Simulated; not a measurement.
# Si: energy over volume and cell shape, part 2 of 3

How does the energy of Si (Ia-3, No. 206; 8 atoms in the cell) change over two coordinates at once? A grid of runs gives the map.

DFT PBE, scalar-relativistic, plane waves, PAW. The steps go on from the part before.

### 4 Reference cell

Contents of input.yaml:

```yaml
crystal:
  lattice:
    - [-3.3295414838, 3.3295414838, 3.3295414838]
    - [3.3295414838, -3.3295414838, 3.3295414838]
    - [3.3295414838, 3.3295414838, -3.3295414838]
  atoms:
    - { symbol: Si, position: [0.2028545115, 0.2028545115, 0.2028545115] }
    - { symbol: Si, position: [0.5, 0.0, 0.2971454885] }
    - { symbol: Si, position: [0.2971454885, 0.5, 0.0] }
    - { symbol: Si, position: [0.0, 0.2971454885, 0.5] }
    - { symbol: Si, position: [0.7971454885, 0.7971454885, 0.7971454885] }
    - { symbol: Si, position: [0.5, 0.0, 0.7028545115] }
    - { symbol: Si, position: [0.7028545115, 0.5, 0.0] }
    - { symbol: Si, position: [0.0, 0.7028545115, 0.5] }
basis:
  ecutwfc: 420
kpoints:
  mp_grid: { grid: [10, 10, 10] }
hamiltonian:
  xc: pbe
  pseudopotentials: { kind: paw, paw: { folder: soft_1 } }
scf:
  occupations: { method: gaussian, width: 0.15 }
output:
  forces: true
  stress: true
  eigenvalues: true
  write_density: true
  write_potential: true
  elf: true
  volumetric_format: npy
```

Started as:

```sh
$ dft run input.yaml --threads 4 --pin off --max-ram 8192MiB --backend cpu --events-out ev --progress --plain --runs-dir out
```

The log of the run (excerpt; [...] marks lines left out):

```text
Warning: RAYON_NUM_THREADS=4 ignored (pool sized by the plan → 4); use --threads N
[...]
Pseudopotentials: kind: paw
Pseudopotential: Si, paw, valence charge 4, recommended cutoff 420 eV (normal), <dir>
Functional definition: PBE
[...]
Crystal: 8 atoms, lattice volume = 147.643 Å³
Basis set: ecut = 420 eV, 2899 PW (Γ), exchange–correlation on 80×80×80 points (8 copies of the dense FFT grid, shifted against one another)
[...]
  atom   5  Si    -0.00213360    -0.00213360    -0.00213360
  atom   6  Si     0.00213360     0.00213360    -0.00213360
  atom   7  Si    -0.00213360     0.00213360     0.00213360
  atom   8  Si     0.00213360    -0.00213360     0.00213360
[...]
--- Stress (GPa, compression-positive) ---
       -0.020405       0.000000      -0.000000
        0.000000      -0.020405      -0.000000
        0.000000       0.000000      -0.020405
  P = ⅓ Tr σ = -0.0204 GPa (-0.204 kbar)
--- Band table (eV; the first three rows and the last of 61) ---
[... band rows left out ...]
[...]
```

Wall time 6.2 s (4 threads of Intel Xeon Platinum 8488C (Sapphire Rapids), shared host); peak memory 0.57 GiB.

Axes a, b and c in the maps are those of this run's conventional cell (a, b, c = 6.659, 6.659, 6.659 Å).

Density in a lattice plane of the grid's cell (edges 6.66 and 6.66 Å, at 0.101 of the third edge), which holds Si.

Ten even steps from '0' (0.06 e/Å³) to '9' (0.52 e/Å³):
```
455567896335763100001124
222234674223653100001122
110012454334542000011222
200001256666421000013443
310000135665310000135665
421000013443200001256666
542000011222110012454334
653100001122222234674223
763100001124455567896335
753100000135776689998667
442110000136753369876555
222110000135632247643222
122211000024543345421001
234431000012466665210000
356653100001356653100001
466665210000234431000012
543345421001122211000024
632247643222222110000135
753369876555442110000136
776689998667753100000135
```
Columns run along the first of these edges and rows up along the second, over one cell in 24 and 20 even steps from the bottom left corner. Atoms in the plane (fractional): Si at (0.10, 0.10), Si at (0.40, 0.90), Si at (0.60, 0.40), Si at (0.90, 0.60).

ELF in the same plane.

Values, 12 rows by 12 columns:
```
0.56 0.48 0.66 0.86 0.51 0.42 0.54 0.52 0.14 0.09 0.22 0.44
0.33 0.13 0.25 0.64 0.54 0.45 0.46 0.33 0.08 0.18 0.51 0.56
0.51 0.13 0.08 0.45 0.80 0.80 0.51 0.13 0.08 0.45 0.80 0.80
0.46 0.33 0.08 0.18 0.52 0.56 0.33 0.13 0.25 0.64 0.54 0.45
0.54 0.52 0.14 0.09 0.22 0.44 0.56 0.48 0.66 0.86 0.51 0.42
0.76 0.57 0.19 0.09 0.19 0.57 0.76 0.49 0.79 0.94 0.79 0.49
0.56 0.44 0.22 0.09 0.14 0.52 0.54 0.42 0.51 0.86 0.66 0.48
0.33 0.56 0.52 0.18 0.08 0.33 0.46 0.45 0.54 0.64 0.25 0.13
0.51 0.80 0.80 0.45 0.08 0.13 0.51 0.80 0.80 0.45 0.08 0.13
0.46 0.45 0.54 0.63 0.25 0.13 0.33 0.56 0.51 0.18 0.08 0.33
0.54 0.42 0.51 0.86 0.66 0.48 0.56 0.44 0.22 0.09 0.14 0.52
0.76 0.49 0.78 0.94 0.79 0.49 0.76 0.57 0.19 0.09 0.19 0.57
```
Columns run along the first of these edges and rows up along the second, over one cell in 12 and 12 even steps from the bottom left corner. Atoms in the plane (fractional): Si at (0.10, 0.10), Si at (0.40, 0.90), Si at (0.60, 0.40), Si at (0.90, 0.60).

Both are smooth fields of the valence electrons: close to the nuclei they are not physical.

Maxima of ELF outside the ion cores: 0.94 on the Si–Si line, 1.1 Å from Si.

### 5 The grid

The energy is mapped over volume and the cell's shape.

First coordinate, volume per atom: 7 values from 16.98 to 19.93 Å³. Second coordinate, c/a of the conventional cell: 7 values from 0.886 to 1.128.

Nothing else is relaxed (fractional coordinates fixed). Energies count from the relaxed crystal. Points are written as (first, second).

Of the runs on the grid, 8 are shown in the steps below; the others differ only in the two coordinates.

### 6 The run at (16.98 Å³, 1.041)

input.yaml, as its differences from that of step 4:

```diff
@@ -2,5 +2,5 @@
   lattice:
-    - [-3.3295414838, 3.3295414838, 3.3295414838]
-    - [3.3295414838, -3.3295414838, 3.3295414838]
-    - [3.3295414838, 3.3295414838, -3.3295414838]
+    - [-3.1951932115, 3.1951932115, 3.3261961332]
+    - [3.1951932115, -3.1951932115, 3.3261961332]
+    - [3.1951932115, 3.1951932115, -3.3261961332]
   atoms:
@@ -27,5 +27 @@
   eigenvalues: true
-  write_density: true
-  write_potential: true
-  elf: true
-  volumetric_format: npy
```

Started as:

```sh
$ dft run input.yaml --threads 4 --pin off --max-ram 8192MiB --backend cpu --events-out ev --progress --plain --runs-dir out
```

The log of the run (excerpt; [...] marks lines left out):

```text
Warning: RAYON_NUM_THREADS=4 ignored (pool sized by the plan → 4); use --threads N
[...]
Pseudopotentials: kind: paw
Pseudopotential: Si, paw, valence charge 4, recommended cutoff 420 eV (normal), <dir>
Functional definition: PBE
[...]
Crystal: 8 atoms, lattice volume = 135.832 Å³
Basis set: ecut = 420 eV, 2675 PW (Γ), exchange–correlation on 80×80×80 points (8 copies of the dense FFT grid, shifted against one another)
[...]
  atom   5  Si    -0.35669398     0.02667641    -0.41658888
  atom   6  Si     0.35669398    -0.02667641    -0.41658888
  atom   7  Si    -0.35669398    -0.02667641     0.41658888
  atom   8  Si     0.35669398     0.02667641     0.41658888
[...]
--- Stress (GPa, compression-positive) ---
       11.816019       0.000000       0.000000
        0.000000      11.916717       0.000000
        0.000000       0.000000       4.994104
  P = ⅓ Tr σ = 9.5756 GPa (95.756 kbar)
--- Band table (eV; the first three rows and the last of 171) ---
[... band rows left out ...]
[...]
```

Wall time 8.8 s (4 threads of Intel Xeon Platinum 8488C (Sapphire Rapids), shared host); peak memory 0.76 GiB.

That is 50 meV/atom from the zero.

### 7 Point (16.98 Å³, 0.886)

input.yaml, as its differences from that of step 6:

```diff
@@ -2,5 +2,5 @@
   lattice:
-    - [-3.1951932115, 3.1951932115, 3.3261961332]
-    - [3.1951932115, -3.1951932115, 3.3261961332]
-    - [3.1951932115, 3.1951932115, -3.3261961332]
+    - [-3.3710934017, 3.3710934017, 2.9881371913]
+    - [3.3710934017, -3.3710934017, 2.9881371913]
+    - [3.3710934017, 3.3710934017, -2.9881371913]
   atoms:
@@ -27 +27,5 @@
   eigenvalues: true
+  write_density: true
+  write_potential: true
+  elf: true
+  volumetric_format: npy
```

Started as:

```sh
$ dft run input.yaml --threads 4 --pin off --max-ram 8192MiB --backend cpu --events-out ev --progress --plain --runs-dir out
```

The log of the run (excerpt; [...] marks lines left out):

```text
[...]
SCF converged after 7 iterations
Free energy (F): -5084.282484 eV
[...]
E sigma→0 (E₀):  -5084.274730 eV
Entropy (-TS):   -0.015509 eV (-1.939 meV/atom)
Fermi energy:    8.372367 eV
[...]
--- Forces (eV/Å), atoms counted from 1 ---
  atom   1  Si     0.07632115     1.12799776    -0.37187880
  atom   2  Si    -0.07632115    -1.12799776    -0.37187880
  atom   3  Si     0.07632115    -1.12799776     0.37187880
[...]
  atom   6  Si     0.07632115     1.12799776     0.37187880
  atom   7  Si    -0.07632115     1.12799776    -0.37187880
  atom   8  Si     0.07632115    -1.12799776    -0.37187880
[...]
--- Stress (GPa, compression-positive) ---
        3.612689      -0.000000      -0.000000
       -0.000000       4.871051       0.000000
       -0.000000       0.000000      20.948189
  P = ⅓ Tr σ = 9.8106 GPa (98.106 kbar)
--- Band table (eV; the first three rows and the last of 171) ---
[... band rows left out ...]
[...]
```

It took 10 s on 4 threads of Intel Xeon Platinum 8488C (Sapphire Rapids), shared host; peak memory 0.76 GiB.


Density in a lattice plane of the grid's cell (edges 5.98 and 6.74 Å, at 0.101 of the third edge), which holds Si.

Values in e/Å³, 12 rows by 10 columns:
```
0.22 0.23 0.37 0.41 0.15 0.35 0.23 0.09 0.10 0.17
0.15 0.10 0.18 0.33 0.27 0.31 0.16 0.09 0.14 0.20
0.23 0.10 0.10 0.25 0.36 0.23 0.10 0.10 0.25 0.36
0.31 0.16 0.09 0.14 0.20 0.15 0.10 0.18 0.33 0.27
0.35 0.23 0.09 0.10 0.17 0.22 0.23 0.37 0.41 0.15
0.41 0.22 0.10 0.10 0.22 0.41 0.37 0.59 0.59 0.37
0.22 0.17 0.10 0.09 0.23 0.35 0.15 0.41 0.37 0.23
0.15 0.20 0.14 0.09 0.16 0.31 0.27 0.33 0.18 0.10
0.23 0.36 0.25 0.10 0.10 0.23 0.36 0.25 0.10 0.10
0.31 0.27 0.33 0.18 0.10 0.15 0.20 0.14 0.09 0.16
0.35 0.15 0.41 0.37 0.23 0.22 0.17 0.10 0.09 0.23
0.41 0.37 0.59 0.59 0.37 0.41 0.22 0.10 0.10 0.22
```
Columns run along the first of these edges and rows up along the second, over one cell in 10 and 12 even steps from the bottom left corner. Atoms in the plane (fractional): Si at (0.10, 0.10), Si at (0.40, 0.90), Si at (0.90, 0.60), Si at (0.60, 0.40).

ELF in the same plane.

Ten even steps from '0' (0.09) to '9' (0.93):
```
6656899732357530001246
4334787434245520001234
2111466433334310013443
3100246776554200136775
5200036888752000368887
5420013677531002467765
3431001344321114664333
4552000123443347874342
5753000124666568997323
7753100135775468998645
6642100035753237998656
4432100025542434787433
2344310013433334664111
3577631002455677642001
5788863000257888630002
5567764200135776310024
3333466411123443100134
4243478743344321000255
5323799865666421000357
7546899864577531001357
```
Columns run along the first of these edges and rows up along the second, over one cell in 22 and 20 even steps from the bottom left corner. Atoms in the plane (fractional): Si at (0.10, 0.10), Si at (0.40, 0.90), Si at (0.90, 0.60), Si at (0.60, 0.40).

Both are smooth fields of the valence electrons: close to the nuclei they are not physical.

Maxima of ELF outside the ion cores: 0.95 on the Si–Si line, 1.1 Å from Si.

That is 120 meV/atom from the zero.

### 8 Grid point (17.96 Å³, 1.041)

input.yaml, as its differences from that of step 7:

```diff
@@ -2,5 +2,5 @@
   lattice:
-    - [-3.3710934017, 3.3710934017, 2.9881371913]
-    - [3.3710934017, -3.3710934017, 2.9881371913]
-    - [3.3710934017, 3.3710934017, -2.9881371913]
+    - [-3.2557624653, 3.2557624653, 3.3892487264]
+    - [3.2557624653, -3.2557624653, 3.3892487264]
+    - [3.2557624653, 3.2557624653, -3.3892487264]
   atoms:
@@ -27,5 +27 @@
   eigenvalues: true
-  write_density: true
-  write_potential: true
-  elf: true
-  volumetric_format: npy
```

Started as:

```sh
$ dft run input.yaml --threads 4 --pin off --max-ram 8192MiB --backend cpu --events-out ev --progress --plain --runs-dir out
```

The log of the run (excerpt; [...] marks lines left out):

```text
Warning: RAYON_NUM_THREADS=4 ignored (pool sized by the plan → 4); use --threads N
[...]
Pseudopotentials: kind: paw
Pseudopotential: Si, paw, valence charge 4, recommended cutoff 420 eV (normal), <dir>
Functional definition: PBE
[...]
Crystal: 8 atoms, lattice volume = 143.704 Å³
Basis set: ecut = 420 eV, 2835 PW (Γ), exchange–correlation on 80×80×80 points (8 copies of the dense FFT grid, shifted against one another)
[...]
  atom   5  Si    -0.16486299     0.13054675    -0.20214537
  atom   6  Si     0.16486299    -0.13054675    -0.20214537
  atom   7  Si    -0.16486299    -0.13054675     0.20214537
  atom   8  Si     0.16486299     0.13054675     0.20214537
[...]
--- Stress (GPa, compression-positive) ---
        4.831889       0.000000       0.000000
        0.000000       4.926352       0.000000
        0.000000       0.000000      -1.424667
  P = ⅓ Tr σ = 2.7779 GPa (27.779 kbar)
--- Band table (eV; the first three rows and the last of 171) ---
[... band rows left out ...]
[...]
```

Run time: 9.8 s. Hardware: 4 threads of Intel Xeon Platinum 8488C (Sapphire Rapids), shared host; peak memory 0.79 GiB.

That is 14 meV/atom from the zero.

### 9 The run at (17.96 Å³, 1.000)

input.yaml, as its differences from that of step 8:

```diff
@@ -2,5 +2,5 @@
   lattice:
-    - [-3.2557624653, 3.2557624653, 3.3892487264]
-    - [3.2557624653, -3.2557624653, 3.3892487264]
-    - [3.2557624653, 3.2557624653, -3.3892487264]
+    - [-3.2996632653, 3.2996632653, 3.2996632653]
+    - [3.2996632653, -3.2996632653, 3.2996632653]
+    - [3.2996632653, 3.2996632653, -3.2996632653]
   atoms:
```

Started as:

```sh
$ dft run input.yaml --threads 4 --pin off --max-ram 8192MiB --backend cpu --events-out ev --progress --plain --runs-dir out
```

The log of the run (excerpt; [...] marks lines left out):

```text
[...]
SCF converged after 7 iterations
Free energy (F): -5085.206147 eV
[...]
E sigma→0 (E₀):  -5085.202119 eV
Entropy (-TS):   -0.008057 eV (-1.007 meV/atom)
Fermi energy:    7.736247 eV
[...]
--- Forces (eV/Å), atoms counted from 1 ---
  atom   1  Si     0.07553846     0.07553846     0.07553846
  atom   2  Si    -0.07553846    -0.07553846     0.07553846
  atom   3  Si     0.07553846    -0.07553846    -0.07553846
[...]
  atom   6  Si     0.07553846     0.07553846    -0.07553846
  atom   7  Si    -0.07553846     0.07553846     0.07553846
  atom   8  Si     0.07553846    -0.07553846     0.07553846
[...]
--- Stress (GPa, compression-positive) ---
        2.723372       0.000000      -0.000000
        0.000000       2.723372       0.000000
        0.000000       0.000000       2.723372
  P = ⅓ Tr σ = 2.7234 GPa (27.234 kbar)
--- Band table (eV; the first three rows and the last of 61) ---
[... band rows left out ...]
[...]
```

It took 3.6 s on 4 threads of Intel Xeon Platinum 8488C (Sapphire Rapids), shared host; peak memory 0.56 GiB.

That is 4.1 meV/atom from the zero.

### 10 Grid point (17.96 Å³, 0.923)

input.yaml, as its differences from that of step 9:

```diff
@@ -2,5 +2,5 @@
   lattice:
-    - [-3.2996632653, 3.2996632653, 3.2996632653]
-    - [3.2996632653, -3.2996632653, 3.2996632653]
-    - [3.2996632653, 3.2996632653, -3.2996632653]
+    - [-3.3892251977, 3.3892251977, 3.1275770124]
+    - [3.3892251977, -3.3892251977, 3.1275770124]
+    - [3.3892251977, 3.3892251977, -3.1275770124]
   atoms:
```

Started as:

```sh
$ dft run input.yaml --threads 4 --pin off --max-ram 8192MiB --backend cpu --events-out ev --progress --plain --runs-dir out
```

The log of the run (excerpt; [...] marks lines left out):

```text
[...]
SCF converged after 7 iterations
Free energy (F): -5084.920130 eV
[...]
E sigma→0 (E₀):  -5084.914899 eV
Entropy (-TS):   -0.010461 eV (-1.308 meV/atom)
Fermi energy:    7.703020 eV
[...]
--- Forces (eV/Å), atoms counted from 1 ---
  atom   1  Si    -0.02687834     0.51337188    -0.21864225
  atom   2  Si     0.02687834    -0.51337188    -0.21864225
  atom   3  Si    -0.02687834    -0.51337188     0.21864225
[...]
  atom   6  Si    -0.02687834     0.51337188     0.21864225
  atom   7  Si     0.02687834     0.51337188    -0.21864225
  atom   8  Si    -0.02687834    -0.51337188    -0.21864225
[...]
--- Stress (GPa, compression-positive) ---
       -1.128302       0.000000       0.000000
        0.000000      -0.690392       0.000000
        0.000000       0.000000      10.593219
  P = ⅓ Tr σ = 2.9248 GPa (29.248 kbar)
--- Band table (eV; the first three rows and the last of 171) ---
[... band rows left out ...]
[...]
```

Wall time 9.7 s (4 threads of Intel Xeon Platinum 8488C (Sapphire Rapids), shared host); peak memory 0.78 GiB.

On the map this point reads 40 meV/atom.

### 11 Point (16.98 Å³, 1.000)

input.yaml, as its differences from that of step 10:

```diff
@@ -2,5 +2,5 @@
   lattice:
-    - [-3.3892251977, 3.3892251977, 3.1275770124]
-    - [3.3892251977, -3.3892251977, 3.1275770124]
-    - [3.3892251977, 3.3892251977, -3.1275770124]
+    - [-3.2382772938, 3.2382772938, 3.2382772938]
+    - [3.2382772938, -3.2382772938, 3.2382772938]
+    - [3.2382772938, 3.2382772938, -3.2382772938]
   atoms:
```

Started as:

```sh
$ dft run input.yaml --threads 4 --pin off --max-ram 8192MiB --backend cpu --events-out ev --progress --plain --runs-dir out
```

The log of the run (excerpt; [...] marks lines left out):

```text
[...]
SCF converged after 7 iterations
Free energy (F): -5084.912962 eV
[...]
E sigma→0 (E₀):  -5084.908546 eV
Entropy (-TS):   -0.008833 eV (-1.104 meV/atom)
Fermi energy:    8.386474 eV
[...]
--- Forces (eV/Å), atoms counted from 1 ---
  atom   1  Si     0.24588224     0.24588224     0.24588224
  atom   2  Si    -0.24588224    -0.24588224     0.24588224
  atom   3  Si     0.24588224    -0.24588224    -0.24588224
[...]
  atom   6  Si     0.24588224     0.24588224    -0.24588224
  atom   7  Si    -0.24588224     0.24588224     0.24588224
  atom   8  Si     0.24588224    -0.24588224     0.24588224
[...]
--- Stress (GPa, compression-positive) ---
        9.533337       0.000000       0.000000
        0.000000       9.533337      -0.000000
        0.000000       0.000000       9.533337
  P = ⅓ Tr σ = 9.5333 GPa (95.333 kbar)
--- Band table (eV; the first three rows and the last of 61) ---
[... band rows left out ...]
[...]
```

Wall time 3.4 s (4 threads of Intel Xeon Platinum 8488C (Sapphire Rapids), shared host); peak memory 0.53 GiB.

Energy on the map's scale: 41 meV/atom.

### 12 The run at (17.96 Å³, 1.084)

input.yaml, as its differences from that of step 11:

```diff
@@ -2,5 +2,5 @@
   lattice:
-    - [-3.2382772938, 3.2382772938, 3.2382772938]
-    - [3.2382772938, -3.2382772938, 3.2382772938]
-    - [3.2382772938, 3.2382772938, -3.2382772938]
+    - [-3.2124269751, 3.2124269751, 3.4813071129]
+    - [3.2124269751, -3.2124269751, 3.4813071129]
+    - [3.2124269751, 3.2124269751, -3.4813071129]
   atoms:
```

Started as:

```sh
$ dft run input.yaml --threads 4 --pin off --max-ram 8192MiB --backend cpu --events-out ev --progress --plain --runs-dir out
```

The log of the run (excerpt; [...] marks lines left out):

```text
Warning: RAYON_NUM_THREADS=4 ignored (pool sized by the plan → 4); use --threads N
[...]
Pseudopotentials: kind: paw
Pseudopotential: Si, paw, valence charge 4, recommended cutoff 420 eV (normal), <dir>
Functional definition: PBE
[...]
Crystal: 8 atoms, lattice volume = 143.704 Å³
Basis set: ecut = 420 eV, 2819 PW (Γ), exchange–correlation on 80×80×80 points (8 copies of the dense FFT grid, shifted against one another)
[...]
  atom   5  Si    -0.27714869     0.33253395    -0.31304384
  atom   6  Si     0.27714869    -0.33253395    -0.31304384
  atom   7  Si    -0.27714869    -0.33253395     0.31304384
  atom   8  Si     0.27714869     0.33253395     0.31304384
[...]
--- Stress (GPa, compression-positive) ---
        6.903793       0.000000       0.000000
        0.000000       7.307029       0.000000
        0.000000       0.000000      -5.397377
  P = ⅓ Tr σ = 2.9378 GPa (29.378 kbar)
--- Band table (eV; the first three rows and the last of 171) ---
[... band rows left out ...]
[...]
```

Run time: 8.1 s. Hardware: 4 threads of Intel Xeon Platinum 8488C (Sapphire Rapids), shared host; peak memory 0.77 GiB.

That is 42 meV/atom from the zero.

### 13 Variant: ecutwfc 550 eV, mp_grid.grid [8, 8, 8], mp_grid.shift [0.5, 0.5, 0.5]

input.yaml, as its differences from that of step 12:

```diff
@@ -15,5 +15,5 @@
 basis:
-  ecutwfc: 420
+  ecutwfc: "550 eV"
 kpoints:
-  mp_grid: { grid: [10, 10, 10] }
+  mp_grid: { grid: [8, 8, 8], shift: [0.5, 0.5, 0.5] }
 hamiltonian:
@@ -25,3 +25,3 @@
   forces: true
+  eigenvalues: true
   stress: true
-  eigenvalues: true
```

Started as:

```sh
$ dft run input.yaml --threads 4 --pin off --max-ram 8192MiB --backend cpu --events-out ev --progress --plain --runs-dir out
```

The log of the run (excerpt; [...] marks lines left out):

```text
Warning: RAYON_NUM_THREADS=4 ignored (pool sized by the plan → 4); use --threads N
[...]
Pseudopotentials: kind: paw
Pseudopotential: Si, paw, valence charge 4, recommended cutoff 420 eV (normal), <dir>
Functional definition: PBE
[...]
Crystal: 8 atoms, lattice volume = 143.704 Å³
Basis set: ecut = 550 eV, 4197 PW (Γ), exchange–correlation on 90×90×90 points (8 copies of the dense FFT grid, shifted against one another)
[...]
  atom   5  Si    -0.27656796     0.33073301    -0.31730866
  atom   6  Si     0.27656796    -0.33073301    -0.31730866
  atom   7  Si    -0.27656796    -0.33073301     0.31730866
  atom   8  Si     0.27656796     0.33073301     0.31730866
[...]
--- Stress (GPa, compression-positive) ---
        6.864863       0.000000       0.000000
        0.000000       7.324994       0.000000
        0.000000       0.000000      -5.387179
  P = ⅓ Tr σ = 2.9342 GPa (29.342 kbar)
--- Band table (eV; the first three rows and the last of 94) ---
[... band rows left out ...]
[...]
```

Wall time 6.8 s (4 threads of Intel Xeon Platinum 8488C (Sapphire Rapids), shared host); peak memory 0.77 GiB.

| run | ending | energy change | pressure (GPa) | gap (eV) | force (eV/Å) | cycles | time |
| --- | --- | --- | --- | --- | --- | --- | --- |
| step 12 | converged | 0 | 2.9 | 0.00 | 0.53 | 7 | 8.1 s |
| variant | converged | -0.2 meV/atom | 2.9 | 0.00 | 0.54 | 7 | 6.8 s |

Changing the cutoff and k-point mesh hardly moves the energy: -0.2 meV/atom.

(Continued in part 3 of 3.)
